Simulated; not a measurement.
VOs:

```
CELL_PARAMETERS angstrom
2.76341 0.00000 0.00000
-1.38171 2.39318 0.00000
0.00000 0.00000 4.25802
ATOMIC_POSITIONS crystal
Os 0.00000 0.00000 0.50000
V 0.66667 0.33333 0.00000
```

The cell comes from a database or a generator and needn't be the stable form of this composition.

Alike in all runs: program unnamed; functional PBE; potentials or basis built-in PAW; cutoff 420 eV (not typed: the program's choice for these potentials); k mesh 11 × 11 × 6; occupations fermi-dirac, width 0.05 eV.

Starts and where they ended:

| start | free energy over the lowest (meV/atom) | net moment (μB) | site or absolute moments (μB) | gap |
| --- | --- | --- | --- | --- |
| no spin polarisation | 3.7 | - | - | none (metal or under the smearing width) |
| collinear spin, ferromagnetic start of up to 2 μB | 0.0 | 0.69 | Os -0.01; V +0.57 | none (metal or under the smearing width) |
| collinear spin, antiferromagnetic start of up to 2 μB | 0.0 | -0.69 | Os +0.01; V -0.57 | none (metal or under the smearing width) |
| collinear spin, ferrimagnetic start of up to 1 μB | 0.0 | -0.69 | Os +0.01; V -0.57 | none (metal or under the smearing width) |
| collinear spin, random start of up to 0.93 μB | 0.0 | 0.69 | Os -0.01; V +0.57 | none (metal or under the smearing width) |

Allowing spin polarisation gains 4 meV/atom. A still lower state may exist.

Caveats: the starting moments weren't kept (some runs).

Timing: 5 timed runs behind this (PBE single point; inputs of 2 atoms) took 2.1 to 7 s of wall time each (median 6 s), on 2 threads of Arm Neoverse V2. Launch command: `dft run input.yaml --threads 2 --pin off --max-ram 5632MiB --backend cpu --events-out ev --progress --plain --runs-dir out`. The hosts were shared with other jobs. The program was a development build.
